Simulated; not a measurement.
# FeGe2: further runs on a relaxed guess, part 2 of 3

This session takes a relaxed cell of FeGe2 and sets out to see whether it has a gap, which orbitals make up the states near it and how charge is shared and fit an equation of state.

DFT PBE, scalar-relativistic, plane waves, PAW. Earlier steps stand in the parts before.

**3. The cell scaled to 0.97 of its volume**

Input file input.yaml:

```yaml
crystal:
  lattice:
    - [-2.9257040779, 2.9257040779, 2.4457215356]
    - [2.9257040779, -2.9257040779, 2.4457215356]
    - [2.9257040779, 2.9257040779, -2.4457215356]
  atoms:
    - { symbol: Fe, position: [0.75, 0.75, 0.0], spin: 1.48 }
    - { symbol: Fe, position: [0.25, 0.25, 0.0], spin: 1.48 }
    - { symbol: Ge, position: [0.1561922625, 0.6561922625, 0.8123845251] }
    - { symbol: Ge, position: [0.3438077375, 0.1561922625, 0.5] }
    - { symbol: Ge, position: [0.6561922625, 0.8438077375, 0.5] }
    - { symbol: Ge, position: [0.8438077375, 0.3438077375, 0.1876154749] }
basis:
  ecutwfc: 420
kpoints:
  mp_grid: { grid: [10, 10, 10] }
hamiltonian:
  xc: pbe
scf:
  occupations: { method: gaussian, width: 0.1 }
output:
  forces: true
  stress: true
  eigenvalues: true
  populations: true
magnetization:
  spin_polarized: true
relax:
  adjacent_minimum: "off"
  f_tol: 0.01
  max_steps: 30
  cell: { stress_tol: 0.1, fix: [volume] }
```

The run is started by

```bash
> dft run input.yaml --threads 1 --pin off --max-ram 2560MiB --backend cpu --events-out ev --progress --plain --runs-dir out
```

Standard output:

```text
Warning: RAYON_NUM_THREADS=1 ignored (pool sized by the plan → 1); use --threads N
Engine: dft, x86_64-unknown-linux-gnu
Pseudopotentials: kind: paw
Pseudopotential: Fe, paw, valence charge 16, recommended cutoff 420 eV (normal), Fe.paw
Pseudopotential: Ge, paw, valence charge 14, recommended cutoff 420 eV (normal), Ge.paw
Functional definition: PBE
  parameter kappa = 0.804
  parameter beta = 0.06672455060314922
  exchange = pbe_x(kappa = kappa, mu = beta*pi^2/3)
  correlation = pbe_c(beta = beta)
Crystal: 6 atoms, lattice volume = 83.739 Å³
Basis set: ecut = 420 eV, 1609 PW (Γ), exchange–correlation on 72×72×72 points (8 copies of the dense FFT grid, shifted against one another)
Bands: 55, of which v1, the nominal top of the filled ones, is band 44 counted from 1 (43 counted from 0)
Symmetry: 16 space group operations
Space group: I4/mcm (ITA 140), of the structure as read, at distance tolerance 4.4e-5 Å
Magnetic group: BNS 140.541 (UNI 1201), of the structure as read, at distance tolerance 4.4e-5 Å
k-points: 102 of 1000
Non-local potential: Fe, projectors of the file, l = 0: 3, l = 1: 2, l = 2: 3, l = 3: 1
Non-local potential: Ge, projectors of the file, l = 0: 2, l = 1: 2, l = 2: 3, l = 3: 1
PAW form: soft (Blöchl's): semilocal exchange-correlation on the pseudo side does not see the compensation charge
PAW one-centre angular grid: Fe, 590 points (default); XC on 64 Gauss nodes
PAW one-centre angular grid: Ge, 590 points (default); XC on 64 Gauss nodes
Initial density: superposition of atomic densities (chi_scale 0.1, normalization cell)
Starting moments: Σ|m| = 2.96 μB on 2 of 6 sites
Initial wavefunctions: pseudopotential atomic-orbital guess
Functional: x = pbe(κ = 0.804, μ = 0.2195149727645171), c = pbe(β = 0.06672455060314922)
iter 1 solved again at ethr=2.07e-3 eV; its pass at ethr=3.10e-3 eV (dr2=1.82e0 eV) is discarded
SCF iter   1: F=—  HF=-26139.177969 eV  |F-HF|=—  |Δ(HF+E_count)|=         —  Δρ=3.50e-2 (↑2.34e-2 ↓3.50e-2)  dr2=1.83e0  dr2_m=1.49e-1  M=2.552 μB ∫|m|=3.085 μB  β_m=0.30  ethr=2.07e-3  ⟨swp⟩=1.4  Hψ=48128  notcnv=0
Mixer restart at iter 1: flushing history
preconditioner: auto → Kerker (q_TF=auto, 2.751 Å⁻¹)  [metal: Δε(μ)=0.003 eV  Ē_g=18.707 eV  σ=0.100 eV  W_gap=0.02  n_scr=34 (ndim 8)  ℏωp=34.4 eV  f_vac=0.000  D(μ)=2.86/eV (n_scr^D=16)]
spin=Collinear: Kerker preconditioning applied to the charge; magnetization (m = ρ↑ − ρ↓) channel mixes plain (no charge-response kernel on spin).
SCF iter   2: F=—  HF=-26139.294148 eV  |F-HF|=—  |Δ(HF+E_count)|=   1.16e-1  Δρ=2.18e-2 (↑1.71e-2 ↓2.18e-2)  dr2=1.72e0  dr2_m=8.43e-2  M=2.511 μB ∫|m|=3.078 μB  β_m=0.46  ethr=2.07e-3  ⟨swp⟩=2.0  Hψ=13377  notcnv=0  defer=1
SCF iter   3: F=—  HF=-26140.546587 eV  |F-HF|=—  |Δ(HF+E_count)|=    1.25e0  Δρ=1.71e-2 (↑1.44e-2 ↓1.71e-2)  dr2=1.69e0  dr2_m=2.82e-2  M=2.449 μB ∫|m|=3.032 μB  β_m=0.70  ethr=1.95e-3  ⟨swp⟩=2.0  Hψ=13728  notcnv=0  defer=170
SCF iter   4: F=—  HF=-26141.291644 eV  |F-HF|=—  |Δ(HF+E_count)|=   7.45e-1  Δρ=9.15e-3 (↑5.29e-3 ↓9.15e-3)  dr2=4.45e-1  dr2_m=4.30e-3  M=2.287 μB ∫|m|=2.880 μB  β_m=0.79  ethr=1.92e-3  ⟨swp⟩=2.4  Hψ=16602  notcnv=0  defer=748
SCF iter   5: F=—  HF=-26141.139305 eV  |F-HF|=—  |Δ(HF+E_count)|=   1.52e-1  Δρ=1.30e-2 (↑1.30e-2 ↓1.09e-2)  dr2=4.26e-1  dr2_m=1.05e-3  M=2.232 μB ∫|m|=2.795 μB  β_m=0.89  ethr=5.06e-4  ⟨swp⟩=2.2  Hψ=16895  notcnv=0  defer=698
SCF iter   6: F=—  HF=-26141.234912 eV  |F-HF|=—  |Δ(HF+E_count)|=   9.56e-2  Δρ=6.50e-3 (↑6.50e-3 ↓5.92e-3)  dr2=1.15e-1  dr2_m=1.37e-4  M=2.257 μB ∫|m|=2.824 μB  β_m=0.71  ethr=4.84e-4  ⟨swp⟩=2.0  Hψ=14240  notcnv=0  defer=698
SCF iter   7: F=—  HF=-26141.235899 eV  |F-HF|=—  |Δ(HF+E_count)|=         —  Δρ=1.73e-3 (↑1.73e-3 ↓1.68e-3)  dr2=9.87e-3  dr2_m=1.94e-5  M=2.270 μB ∫|m|=2.842 μB  β_m=0.71  ethr=1.31e-4  ⟨swp⟩=2.3  Hψ=16962  notcnv=0  defer=703
Mixer restart at iter 7: flushing history
SCF iter   8: F=—  HF=-26141.238980 eV  |F-HF|=—  |Δ(HF+E_count)|=   3.08e-3  Δρ=1.83e-3 (↑1.83e-3 ↓1.00e-3)  dr2=2.94e-3  dr2_m=1.61e-4  M=2.279 μB ∫|m|=2.853 μB  β_m=0.57  ethr=1.12e-5  ⟨swp⟩=2.0  Hψ=21789  notcnv=0  defer=705
SCF iter   9: F=—  HF=-26141.237525 eV  |F-HF|=—  |Δ(HF+E_count)|=   1.46e-3  Δρ=3.85e-4 (↑3.21e-4 ↓3.85e-4)  dr2=4.85e-4  dr2_m=3.13e-5  M=2.278 μB ∫|m|=2.852 μB  β_m=0.78  ethr=3.34e-6  ⟨swp⟩=2.0  Hψ=20463  notcnv=0  defer=705
SCF iter  10: F=—  HF=-26141.237515 eV  |F-HF|=—  |Δ(HF+E_count)|=   1.02e-5  Δρ=3.69e-4 (↑3.69e-4 ↓3.69e-4)  dr2=2.67e-4  dr2_m=1.47e-7  M=2.279 μB ∫|m|=2.853 μB  β_m=0.63  ethr=5.51e-7  ⟨swp⟩=2.0  Hψ=18599  notcnv=0  defer=705
SCF iter  11: F=—  HF=-26141.237421 eV  |F-HF|=—  |Δ(HF+E_count)|=   9.43e-5  Δρ=2.49e-4 (↑1.87e-4 ↓2.49e-4)  dr2=1.21e-4  dr2_m=9.32e-7  M=2.279 μB ∫|m|=2.853 μB  β_m=0.81  ethr=3.04e-7  ⟨swp⟩=2.0  Hψ=15937  notcnv=0  defer=705
SCF iter  12: F=—  HF=-26141.237444 eV  |F-HF|=—  |Δ(HF+E_count)|=   2.34e-5  Δρ=2.36e-5 (↑2.36e-5 ↓2.20e-5)  dr2=1.26e-6  dr2_m=1.87e-7  M=2.277 μB ∫|m|=2.851 μB  β_m=0.91  ethr=1.37e-7  ⟨swp⟩=2.0  Hψ=13493  notcnv=0  defer=705
SCF iter  13: F=—  HF=-26141.237443 eV  |F-HF|=—  |Δ(HF+E_count)|=   6.89e-7  Δρ=8.78e-6 (↑7.05e-6 ↓8.78e-6)  dr2=3.64e-8  dr2_m=3.83e-8  M=2.277 μB ∫|m|=2.851 μB  β_m=0.95  ethr=1.44e-9  ⟨swp⟩=2.0  Hψ=20127  notcnv=0  defer=705
SCF iter  14: F=—  HF=-26141.237443 eV  |F-HF|=—  |Δ(HF+E_count)|=   2.68e-8  Δρ=7.61e-6 (↑3.62e-6 ↓7.61e-6)  dr2=1.19e-7  dr2_m=3.27e-9  M=2.277 μB ∫|m|=2.851 μB  β_m=0.95  ethr=4.14e-11  ⟨swp⟩=2.5  Hψ=19426  notcnv=0  defer=705
SCF iter  15: F=—  HF=-26141.237443 eV  |F-HF|=—  |Δ(HF+E_count)|=   3.94e-9  Δρ=1.69e-6 (↑1.20e-6 ↓1.69e-6)  dr2=8.49e-9  dr2_m=5.08e-11  M=2.277 μB ∫|m|=2.851 μB  β_m=0.98  ethr=4.14e-11  ⟨swp⟩=2.0  Hψ=13801  notcnv=0  defer=705
SCF iter  16: F=-26141.237443 eV  HF=-26141.237443 eV  |F-HF|=3.27e-11  |Δ(HF+E_count)|=  6.40e-10  Δρ=1.01e-7 (↑8.42e-8 ↓1.01e-7)  dr2=4.06e-11  dr2_m=3.32e-13  M=2.277 μB ∫|m|=2.851 μB  ethr=9.64e-12  ⟨swp⟩=7.0  Hψ=34562  notcnv=0
SCF 1 converged in 16 iterations: F = -26141.237443 eV  dr2 = 4.06e-11
relax step   1: F+E_penalty+E_count = -26141.23744343 eV  Δ(F+E_penalty+E_count) = +0.000e0 eV  max|allowed force component| = 8.496e-3 eV/Å  Δτ_max = 0.0000 Å  P = +4.006 GPa  Ω = 83.739 Å³  fix = [volume]  reactions: volume +4.006 GPa  (16 SCF iters, dr2 threshold 1.00e-7 eV, accepted)
Initial density: handed on by an earlier stage of this run
Starting moments: Σ|m| = 2.96 μB on 2 of 6 sites; this step starts from the density that it was given
Initial wavefunctions: those handed on with the density
iter 1 solved again at ethr=8.43e-9 eV; its pass at ethr=3.10e-3 eV (dr2=7.42e-6 eV) is discarded
SCF iter   1: F=—  HF=-26141.237645 eV  |F-HF|=—  |Δ(HF+E_count)|=         —  Δρ=1.82e-4 (↑1.82e-4 ↓1.76e-4)  dr2=1.22e-5  dr2_m=2.02e-5  M=2.271 μB ∫|m|=2.847 μB  β_m=0.65  ethr=8.43e-9  ⟨swp⟩=3.0  Hψ=47193  notcnv=0
preconditioner: auto → Kerker (q_TF=auto, 2.571 Å⁻¹)  [metal: Δε(μ)=0.005 eV  Ē_g=19.201 eV  σ=0.100 eV  W_gap=0.03  n_scr=18 (ndim 8)  ℏωp=34.4 eV  f_vac=0.000  D(μ)=2.77/eV (n_scr^D=16)]
spin=Collinear: Kerker preconditioning applied to the charge; magnetization (m = ρ↑ − ρ↓) channel mixes plain (no charge-response kernel on spin).
SCF iter   2: F=—  HF=-26141.237647 eV  |F-HF|=—  |Δ(HF+E_count)|=   2.48e-6  Δρ=9.57e-5 (↑9.57e-5 ↓8.18e-5)  dr2=4.07e-6  dr2_m=4.91e-6  M=2.270 μB ∫|m|=2.846 μB  β_m=0.65  ethr=8.43e-9  ⟨swp⟩=2.1  Hψ=14436  notcnv=0
SCF iter   3: F=—  HF=-26141.237647 eV  |F-HF|=—  |Δ(HF+E_count)|=   3.52e-8  Δρ=9.45e-6 (↑8.44e-6 ↓9.45e-6)  dr2=2.41e-7  dr2_m=9.47e-9  M=2.270 μB ∫|m|=2.846 μB  β_m=0.70  ethr=4.62e-9  ⟨swp⟩=2.0  Hψ=19762  notcnv=0
SCF iter   4: F=—  HF=-26141.237647 eV  |F-HF|=—  |Δ(HF+E_count)|=   1.24e-8  Δρ=1.07e-5 (↑1.01e-5 ↓1.07e-5)  dr2=4.88e-7  dr2_m=9.45e-10  M=2.270 μB ∫|m|=2.846 μB  β_m=0.72  ethr=2.74e-10  ⟨swp⟩=2.0  Hψ=19808  notcnv=0
SCF iter   5: F=—  HF=-26141.237647 eV  |F-HF|=—  |Δ(HF+E_count)|=   6.13e-8  Δρ=4.08e-6 (↑4.08e-6 ↓2.83e-6)  dr2=1.89e-8  dr2_m=6.29e-10  M=2.270 μB ∫|m|=2.846 μB  β_m=0.79  ethr=2.74e-10  ⟨swp⟩=2.0  Hψ=13438  notcnv=0
SCF iter   6: F=-26141.237647 eV  HF=-26141.237647 eV  |F-HF|=1.74e-7  |Δ(HF+E_count)|=   3.39e-8  Δρ=8.99e-6 (↑5.33e-6 ↓8.99e-6)  dr2=1.84e-7  dr2_m=2.84e-9  M=2.270 μB ∫|m|=2.846 μB  ethr=2.14e-11  ⟨swp⟩=2.0  Hψ=32229  notcnv=0
SCF 2 converged in 6 iterations: F = -26141.237647 eV  dr2 = 1.84e-7
relax step   2: F+E_penalty+E_count = -26141.23764689 eV  Δ(F+E_penalty+E_count) = -2.035e-4 eV  max|allowed force component| = 2.280e-3 eV/Å  Δτ_max = 0.0007 Å  P = +3.985 GPa  Ω = 83.739 Å³  energy of the carried Pulay correction = -4.178e-6 eV  fix = [volume]  reactions: volume +3.985 GPa  (6 SCF iters, dr2 threshold 2.51e-7 eV, accepted)
Initial wavefunctions: pseudopotential atomic-orbital guess (no wavefunctions were taken with the density)
iter 1 solved again at ethr=1.98e-8 eV; its pass at ethr=3.10e-3 eV (dr2=1.74e-5 eV) is discarded
SCF iter   1: F=—  HF=-26141.237587 eV  |F-HF|=—  |Δ(HF+E_count)|=         —  Δρ=7.78e-5 (↑7.78e-5 ↓7.78e-5)  dr2=4.21e-7  dr2_m=1.44e-10  M=2.270 μB ∫|m|=2.846 μB  β_m=0.65  ethr=1.98e-8  ⟨swp⟩=3.1  Hψ=66266  notcnv=0
spin=Collinear: Kerker preconditioning applied to the charge; magnetization (m = ρ↑ − ρ↓) channel mixes plain (no charge-response kernel on spin).
SCF iter   2: F=—  HF=-26141.237645 eV  |F-HF|=—  |Δ(HF+E_count)|=   5.83e-5  Δρ=2.80e-5 (↑2.80e-5 ↓2.80e-5)  dr2=5.45e-8  dr2_m=9.27e-10  M=2.270 μB ∫|m|=2.846 μB  β_m=0.65  ethr=4.78e-10  ⟨swp⟩=1.6  Hψ=14326  notcnv=0
SCF iter   3: F=—  HF=-26141.237654 eV  |F-HF|=—  |Δ(HF+E_count)|=   8.76e-6  Δρ=1.18e-6 (↑6.54e-7 ↓1.18e-6)  dr2=1.97e-9  dr2_m=1.09e-10  M=2.270 μB ∫|m|=2.846 μB  β_m=0.61  ethr=6.19e-11  ⟨swp⟩=1.0  Hψ=11220  notcnv=0
SCF iter   4: F=—  HF=-26141.237654 eV  |F-HF|=—  |Δ(HF+E_count)|=   4.63e-9  Δρ=6.21e-7 (↑5.88e-7 ↓6.21e-7)  dr2=3.78e-10  dr2_m=2.25e-10  M=2.270 μB ∫|m|=2.846 μB  β_m=0.81  ethr=2.24e-12  ⟨swp⟩=2.4  Hψ=19712  notcnv=0
SCF iter   5: F=—  HF=-26141.237654 eV  |F-HF|=—  |Δ(HF+E_count)|=  2.40e-10  Δρ=2.53e-7 (↑1.56e-7 ↓2.53e-7)  dr2=1.56e-10  dr2_m=2.55e-12  M=2.270 μB ∫|m|=2.846 μB  β_m=0.69  ethr=1.00e-12  ⟨swp⟩=2.8  Hψ=18766  notcnv=0
SCF iter   6: F=—  HF=-26141.237654 eV  |F-HF|=—  |Δ(HF+E_count)|=  1.02e-10  Δρ=1.12e-7 (↑1.12e-7 ↓6.17e-8)  dr2=1.88e-11  dr2_m=8.07e-13  M=2.270 μB ∫|m|=2.846 μB  β_m=0.84  ethr=1.00e-12  ⟨swp⟩=3.0  Hψ=19376  notcnv=0
SCF iter   7: F=-26141.237654 eV  HF=-26141.237654 eV  |F-HF|=1.86e-10  |Δ(HF+E_count)|=  4.37e-11  Δρ=2.86e-7 (↑1.65e-7 ↓2.86e-7)  dr2=1.92e-10  dr2_m=3.08e-12  M=2.270 μB ∫|m|=2.846 μB  ethr=1.00e-12  ⟨swp⟩=2.0  Hψ=32195  notcnv=0
SCF 3 converged in 7 iterations: F = -26141.237654 eV  dr2 = 1.92e-10
relax step   3: F+E_penalty+E_count = -26141.23765372 eV  Δ(F+E_penalty+E_count) = -6.825e-6 eV  max|allowed force component| = 2.317e-3 eV/Å  Δτ_max = 0.0000 Å  P = +3.984 GPa  Ω = 83.739 Å³  fix = [volume]  reactions: volume +3.984 GPa  stress off target by 4.44e-2 GPa on what of the cell is left free  SCF on the basis re-selected at this cell (its energy is not comparable with the rows above)  (7 SCF iters)
basis re-selected at this cell: Δ(F+E_penalty+E_count) = -6.825e-6 eV, ΔP = -0.000 GPa vs the last step (what re-selecting the basis moved, of the pressure what is left beyond the Pulay correction that the steps carried, after the strain that the cell walked since its last selection, with what the two solves' SCF thresholds leave and, on support functions, any second-order correction that the steps lacked; it is no measure of the basis error at this ecutwfc). This SCF's stress stands 4.44e-2 GPa from its target on what of the cell is left free (relax.cell.stress_tol is 1.00e-1 GPa) and its largest allowed force component is 2.32e-3 eV/Å (relax.f_tol is 1.00e-2 eV/Å): within both
SCF converged after 7 iterations
Magnetization: 2.2699 μB (45.1350 up, 42.8650 down)
Absolute magnetization: 2.8478 μB (∫|ρ↑−ρ↓|, with the PAW one-centre terms)
Spin contamination: 0.1007 ħ² per cell (⟨S²⟩ above its minimum at these occupations)
Per-site moments (μB) at R_I (Å): [(1.2533815883707171, 1.010201054091059), (1.253381588370717, 1.010201054091059), (-0.03771564237053179, 1.0416238352342353), (-0.037715642370532, 1.041623835234235), (-0.03771564237053189, 1.041623835234235), (-0.037715642370531766, 1.041623835234235)]
Free energy (F): -26141.237654 eV
Harris-Foulkes:  -26141.237654 eV  (|F-HF|=1.86e-10)
Internal energy: -26141.223806 eV  (E = F + TS)
E sigma→0 (E₀):  -26141.230730 eV
Entropy (-TS):   -0.013848 eV (-2.308 meV/atom)
Fermi energy:    15.630202 eV
--- Per-component energies (eV) ---
  E_band       = -732.577357
  E_kinetic    = 1160.547495
  E_local      = -12565.335282  (includes V_loc(G=0)·N_el)
  E_nonlocal   = 2106.245723
  E_hartree    = 5490.197082
  E_xc         = -543.647725
  E_vxc        = -569.784822  (∫ρ·V_xc dr)
  E_paw        = -10809.539429  (= ΣΔE_a)
  E_vpaw       = -1844.648667  (= ΣTr[D̂ρ^β])
  E_aug_tail   = 0.002909  (compensation charges beyond the density's cutoff)
  E_ewald      = -10979.694578
  E_smearing   = -0.013848  (= −TS)
  E_closure    = 0.000000  (closes the sum)
  Σ components = -26141.237654   (vs F -26141.237654, Δ=0.00e0)
--- Forces (eV/Å), atoms counted from 1 ---
  atom   1  Fe    -0.00000000     0.00000000     0.00000000
  atom   2  Fe     0.00000000    -0.00000000    -0.00000000
  atom   3  Ge    -0.00231688    -0.00231688     0.00000000
  atom   4  Ge    -0.00231688     0.00231688     0.00000000
  atom   5  Ge     0.00231688    -0.00231688     0.00000000
  atom   6  Ge     0.00231688     0.00231688    -0.00000000
  max |Σ_I F_I| component: 1.39e-17 eV/Å
--- Stress (GPa, compression-positive) ---
        3.962247       0.000000       0.000000
        0.000000       3.962247      -0.000000
        0.000000      -0.000000       4.028862
  P = ⅓ Tr σ = 3.9845 GPa (39.845 kbar)
--- Band table (eV; the first three rows and the last of 204) ---
  k-point 0 ↑: bands = ["-72.0252", "-71.9881", "-38.5011", "-38.2012", "-37.9813", "-37.9813", "-37.9483", "-37.9483", "-9.1428", "-9.1256", "-9.1201", "-9.1076", "-9.0924", "-9.0924", "-9.0842", "-9.0842", "-9.0617", "-9.0441", "-9.0338", "-9.0338", "-9.0300", "-9.0153", "-9.0072", "-9.0061", "-9.0061", "-8.9674", "-8.9674", "-8.9647", "1.8860", "8.1370", "9.0840", "9.0840", "11.3121", "11.3121", "11.5583", "11.5915", "12.1935", "12.9050", "13.0832", "13.0832", "13.4514", "13.5692", "14.1407", "14.3790", "14.5224", "14.5224", "15.8450", "15.8450", "16.1224", "16.2231", "20.0276", "21.0773", "21.0773", "21.2141", "22.8471"]
  k-point 1 ↑: bands = ["-72.0252", "-71.9881", "-38.5012", "-38.2012", "-37.9814", "-37.9813", "-37.9483", "-37.9482", "-9.1445", "-9.1291", "-9.1257", "-9.1060", "-9.0919", "-9.0907", "-9.0844", "-9.0802", "-9.0570", "-9.0433", "-9.0378", "-9.0366", "-9.0241", "-9.0135", "-9.0105", "-9.0076", "-9.0043", "-8.9739", "-8.9667", "-8.9586", "1.9730", "7.9002", "8.8413", "9.1178", "10.8448", "11.3310", "11.8034", "11.9988", "12.1341", "12.7066", "12.9418", "13.2292", "13.3060", "13.7178", "14.1821", "14.5113", "14.5126", "14.8101", "15.8144", "16.1897", "16.3328", "16.3853", "19.9244", "20.1103", "20.4370", "22.3743", "23.6530"]
  k-point 2 ↑: bands = ["-72.0252", "-71.9881", "-38.5012", "-38.2012", "-37.9816", "-37.9813", "-37.9483", "-37.9481", "-9.1507", "-9.1365", "-9.1331", "-9.1012", "-9.0907", "-9.0864", "-9.0850", "-9.0734", "-9.0540", "-9.0432", "-9.0422", "-9.0355", "-9.0158", "-9.0149", "-9.0115", "-9.0102", "-9.0024", "-8.9801", "-8.9644", "-8.9538", "2.2323", "7.1515", "8.4489", "9.2128", "10.7372", "11.3804", "11.6526", "12.1432", "12.3298", "12.4589", "12.7871", "13.0533", "13.4500", "14.0791", "14.1872", "14.4875", "14.5156", "15.5804", "15.8972", "16.8755", "16.9358", "16.9898", "18.9523", "19.7091", "20.3875", "23.2076", "23.6499"]
  k-point 101 ↓: bands = ["-70.5804", "-70.5419", "-36.8596", "-36.6943", "-36.6943", "-36.6584", "-36.6584", "-36.5374", "-9.1728", "-9.1726", "-9.1673", "-9.1256", "-9.0833", "-9.0833", "-9.0689", "-9.0689", "-9.0620", "-9.0598", "-9.0598", "-9.0245", "-9.0243", "-9.0179", "-9.0063", "-9.0063", "-9.0061", "-8.9948", "-8.9730", "-8.9730", "5.4108", "5.8300", "5.8300", "7.2516", "8.7470", "9.0573", "12.3116", "12.3116", "13.4324", "13.5000", "14.2606", "14.9678", "15.0052", "15.7330", "16.1161", "16.1161", "16.8991", "16.9442", "18.3974", "18.3974", "19.3345", "19.3345", "19.4538", "21.6784", "21.6784", "22.4244", "22.7971"]
--- Relaxed structure (2 steps of the walk, 2 accepted, 1 SCFs on fresh bases) ---
  F+E_penalty+E_count = -26141.23765372 eV   max|allowed force component| = 2.317e-3 eV/Å   (the final SCF, on the basis selected at the relaxed cell)
  cell:  # Å, volume = 83.7390 Å³
    - [-2.9237616725967053, 2.9237616725967053, 2.448972252341962]
    - [2.9237616725967053, -2.9237616725967053, 2.448972252341962]
    - [2.9237616725967053, 2.9237616725967053, -2.448972252341962]
  atoms:
    - { symbol: Fe, position: [0.7499999999999999, 0.7499999999999999, 3.088151728089686e-21] }
    - { symbol: Fe, position: [0.25, 0.25, 3.0881517280896865e-21] }
    - { symbol: Ge, position: [0.15611281513261427, 0.6561128151326142, 0.8122256302652284] }
    - { symbol: Ge, position: [0.34388718486738573, 0.1561128151326142, 0.49999999999999994] }
    - { symbol: Ge, position: [0.6561128151326142, 0.8438871848673857, 0.5] }
    - { symbol: Ge, position: [0.8438871848673857, 0.3438871848673858, 0.18777436973477155] }
--- Löwdin populations: 6 sites ---
  site symbol       q [e]    m [muB]
     0     Fe     15.6424     1.2772
     1     Fe     15.6424     1.2772
     2     Ge     14.0926    -0.0686
     3     Ge     14.0926    -0.0686
     4     Ge     14.0926    -0.0686
     5     Ge     14.0926    -0.0686
  spilling = 0.003919 (of n_electrons = 88.000000)
```

It took 6.7 min on 1 thread of Intel Xeon at 2.50GHz (Skylake/Cascade Lake), shared host; peak memory 0.93 GiB.

Relaxation path:

| step | E - E(step 1) (eV/cell) | largest force component (eV/Å) | pressure (GPa) | volume (Å³) |
| --- | --- | --- | --- | --- |
| 1 | 0.0000 | 0.0085 | 4.01 | 83.74 |
| 2 | -0.0002 | 0.0023 | 3.98 | 83.74 |
| 3 | -0.0002 | 0.0023 | 3.98 | 83.74 |

Step 1 is the start. Step 3 repeats the geometry before it on a plane-wave basis chosen anew for that cell, so its energy need not be comparable with the rows above.

Lengths and angles in the start's conventional setting:

|  | before | after | change |
| --- | --- | --- | --- |
| a (Å) | 5.851 | 5.848 | -0.1 % |
| b (Å) | 5.851 | 5.848 | -0.1 % |
| c (Å) | 4.891 | 4.898 | +0.1 % |
| volume (Å³/atom) | 13.96 | 13.96 | 0.0 % |
| shortest distance (Å) | 2.446 | 2.449 | +0.1 % |
| space group (0.01 Å) | I4/mcm | I4/mcm | same |

The run keeps the 16 symmetry operations of the start, so it could not have lowered the symmetry.

Per atom:

```
atom  moment in the atom's sphere (μB)  Löwdin electrons
 Fe1                              1.25             15.64
 Fe2                              1.25             15.64
 Ge3                             -0.04             14.09
 Ge4                             -0.04             14.09
 Ge5                             -0.04             14.09
 Ge6                             -0.04             14.09
```

The Löwdin counts miss 0.34 of the 88 electrons, which the atomic orbitals do not span, so they are no charges.

(Continued in part 3 of 3.)
